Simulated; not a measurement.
**Sr3Al2O: what a guessed cell relaxes into**

Where does this trial cell of Sr3Al2O go when cell and atoms are let free?

Computed with an electronic-structure code (DFT PBE, scalar-relativistic, plane waves, PAW, unless a step's input says otherwise).

## 1. The starting structure

Symmetry: R-3m, No. 166, trigonal system. Conventional cell: a = 5.858 Å, b = 5.858 Å, c = 13.835 Å, α = 90.00°, β = 90.00°, γ = 120.00°. Sr (site symmetry 2/m) is surrounded by 2 O at 2.86 Å and 4 Sr at 2.93 Å. Around Al (site symmetry 3m) lie 9 Sr at 3.33 to 3.41 Å and 3 O at 3.43 Å and 4 Al at 3.48 to 3.57 Å. Around O (site symmetry -3m) lie 6 Sr at 2.86 Å and 6 Al at 3.43 Å.

Structure file:

```cif
data_structure
_symmetry_space_group_name_H-M 'R-3m:H'
_symmetry_Int_Tables_number 166
_cell_length_a 5.8577
_cell_length_b 5.8577
_cell_length_c 13.8354
_cell_angle_alpha 90.000
_cell_angle_beta 90.000
_cell_angle_gamma 120.000
_cell_volume 411.13
loop_
_atom_site_label
_atom_site_type_symbol
_atom_site_symmetry_multiplicity
_atom_site_Wyckoff_symbol
_atom_site_fract_x
_atom_site_fract_y
_atom_site_fract_z
_atom_site_occupancy
Sr1 Sr 9 d 0.83333 0.16667 0.16667 1
Al1 Al 6 c 0.33333 0.66667 0.29239 1
O1 O 3 a 0.00000 0.00000 0.00000 1
```

The cell is invented: species swapped into a database cell of Tb2Al3Fe (R-3m, No. 166), with Al on the Tb sites, Sr on the Al sites and O on the Fe sites. The dimensions are guesses.

## 2. A first look at the guess

input.yaml

```yaml
crystal:
  lattice:
    - [2.92887399, 1.69098619, 4.61178398]
    - [-2.92887399, 1.69098619, 4.61178398]
    - [0.0, -3.38197237, 4.61178398]
  atoms:
    - { symbol: Sr, position: [0.0, 0.5, 0.0] }
    - { symbol: Sr, position: [0.5, 0.0, 0.0] }
    - { symbol: Sr, position: [0.0, 0.0, 0.5] }
    - { symbol: Al, position: [0.62571901, 0.62571901, 0.62571901] }
    - { symbol: Al, position: [0.37428099, 0.37428099, 0.37428099] }
    - { symbol: O, position: [0.0, 0.0, 0.0] }
basis:
  ecutwfc: 420
kpoints:
  mp_grid: { grid: [6, 6, 6] }
hamiltonian:
  xc: pbe
scf:
  occupations: { method: gaussian, width: 0.1 }
  lower_state_search: "off"
output:
  forces: true
  stress: true
  eigenvalues: true
```

The run is started by

```sh
$ dft run input.yaml --threads 1 --pin off --max-ram 2560MiB --backend cpu --events-out ev --progress --plain --runs-dir out
```

The log of the run (excerpt; [...] marks lines left out):

```text
[...]
SCF converged after 7 iterations
Free energy (F): -12271.616600 eV
[...]
E sigma→0 (E₀):  -12271.604765 eV
Entropy (-TS):   -0.023669 eV (-3.945 meV/atom)
Fermi energy:    8.624040 eV
[...]
--- Forces (eV/Å), atoms counted from 1 ---
  atom   1  Sr    -0.00000000     0.00000000    -0.00000000
  atom   2  Sr     0.00000000    -0.00000000     0.00000000
  atom   3  Sr     0.00000000    -0.00000000    -0.00000000
  atom   4  Al     0.00000000     0.00000000     0.19943779
  atom   5  Al    -0.00000000    -0.00000000    -0.19943779
  atom   6  O      0.00000000     0.00000000     0.00000000
[...]
--- Stress (GPa, compression-positive) ---
       16.632776      -0.000000       0.000000
       -0.000000      16.632776      -0.000000
       -0.000000      -0.000000     -17.937844
  P = ⅓ Tr σ = 5.1092 GPa (51.092 kbar)
--- Band table (eV; the first three rows and the last of 32) ---
  k-point 0: bands = ["-27.5804", "-27.0283", "-27.0283", "-11.4866", "-10.1873", "-10.1873", "-9.4066", "-8.8624", "-8.8624", "-8.4686", "-8.2596", "-8.2596", "-7.9010", "2.2531", "6.1880", "6.2017", "6.4287", "6.4287", "6.8515", "7.2533", "7.2533", "7.8207", "9.2698", "9.2698", [...]
[...]
```

Run time: 14 s. Hardware: 1 thread of Intel Xeon at 2.50GHz (Skylake/Cascade Lake), shared host; peak memory 0.43 GiB.

From the probe: pressure 5.1 GPa, largest force 0.20 eV/Å, gap on this mesh none (metal). A guess like this is first relaxed loosely on the coarse mesh.

## 3. Spin check on a coarse mesh

Edit input.yaml of step 2 so:

```diff
@@ -11,3 +11,3 @@
     - { symbol: Al, position: [0.37428099, 0.37428099, 0.37428099] }
-    - { symbol: O, position: [0.0, 0.0, 0.0] }
+    - { symbol: O, position: [0.0, 0.0, 0.0], spin: 1.0 }
 basis:
@@ -25 +25,4 @@
   eigenvalues: true
+  populations: true
+magnetization:
+  spin_polarized: true
```

The run is started by

```sh
$ dft run input.yaml --threads 1 --pin off --max-ram 2560MiB --backend cpu --events-out ev --progress --plain --runs-dir out
```

The log of the run (excerpt; [...] marks lines left out):

```text
[...]
SCF converged after 16 iterations
Magnetization: 0.0000 μB (21.0000 up, 21.0000 down)
Absolute magnetization: 0.0000 μB (∫|ρ↑−ρ↓|, with the PAW one-centre terms)
Spin contamination: 0.0000 ħ² per cell (⟨S²⟩ above its minimum at these occupations)
[...]
        0.000000      -0.000000     -17.937764
  P = ⅓ Tr σ = 5.1092 GPa (51.092 kbar)
--- Band table (eV; the first three rows and the last of 64) ---
[... band rows left out ...]
[...]
--- Löwdin populations: 6 sites ---
  site symbol       q [e]    m [muB]
     0     Sr      8.3691     0.0000
     1     Sr      8.3691     0.0000
     2     Sr      8.3691     0.0000
     3     Al      4.0268    -0.0000
     4     Al      4.0268    -0.0000
     5      O      7.1424    -0.0000
  spilling = 0.040399 (of n_electrons = 42.000000)
```

Wall time 61 s (1 thread of Intel Xeon at 2.50GHz (Skylake/Cascade Lake), shared host); peak memory 0.52 GiB.

Site by site:

```tsv
atom	Löwdin electrons
Sr1	8.37
Sr2	8.37
Sr3	8.37
Al4	4.03
Al5	4.03
O6	7.14
```

The Löwdin counts miss 1.70 of the 42 electrons, which the atomic orbitals do not span, so they are no charges.

The same cell is solved with trial moments on O. The largest site moment that stays is 0.00 μB and the cell's total 0.00 μB. The workflow keeps spin only above 0.25 μB on a site, so the next run goes without spin.

(Part 1 of 3 ends here.)
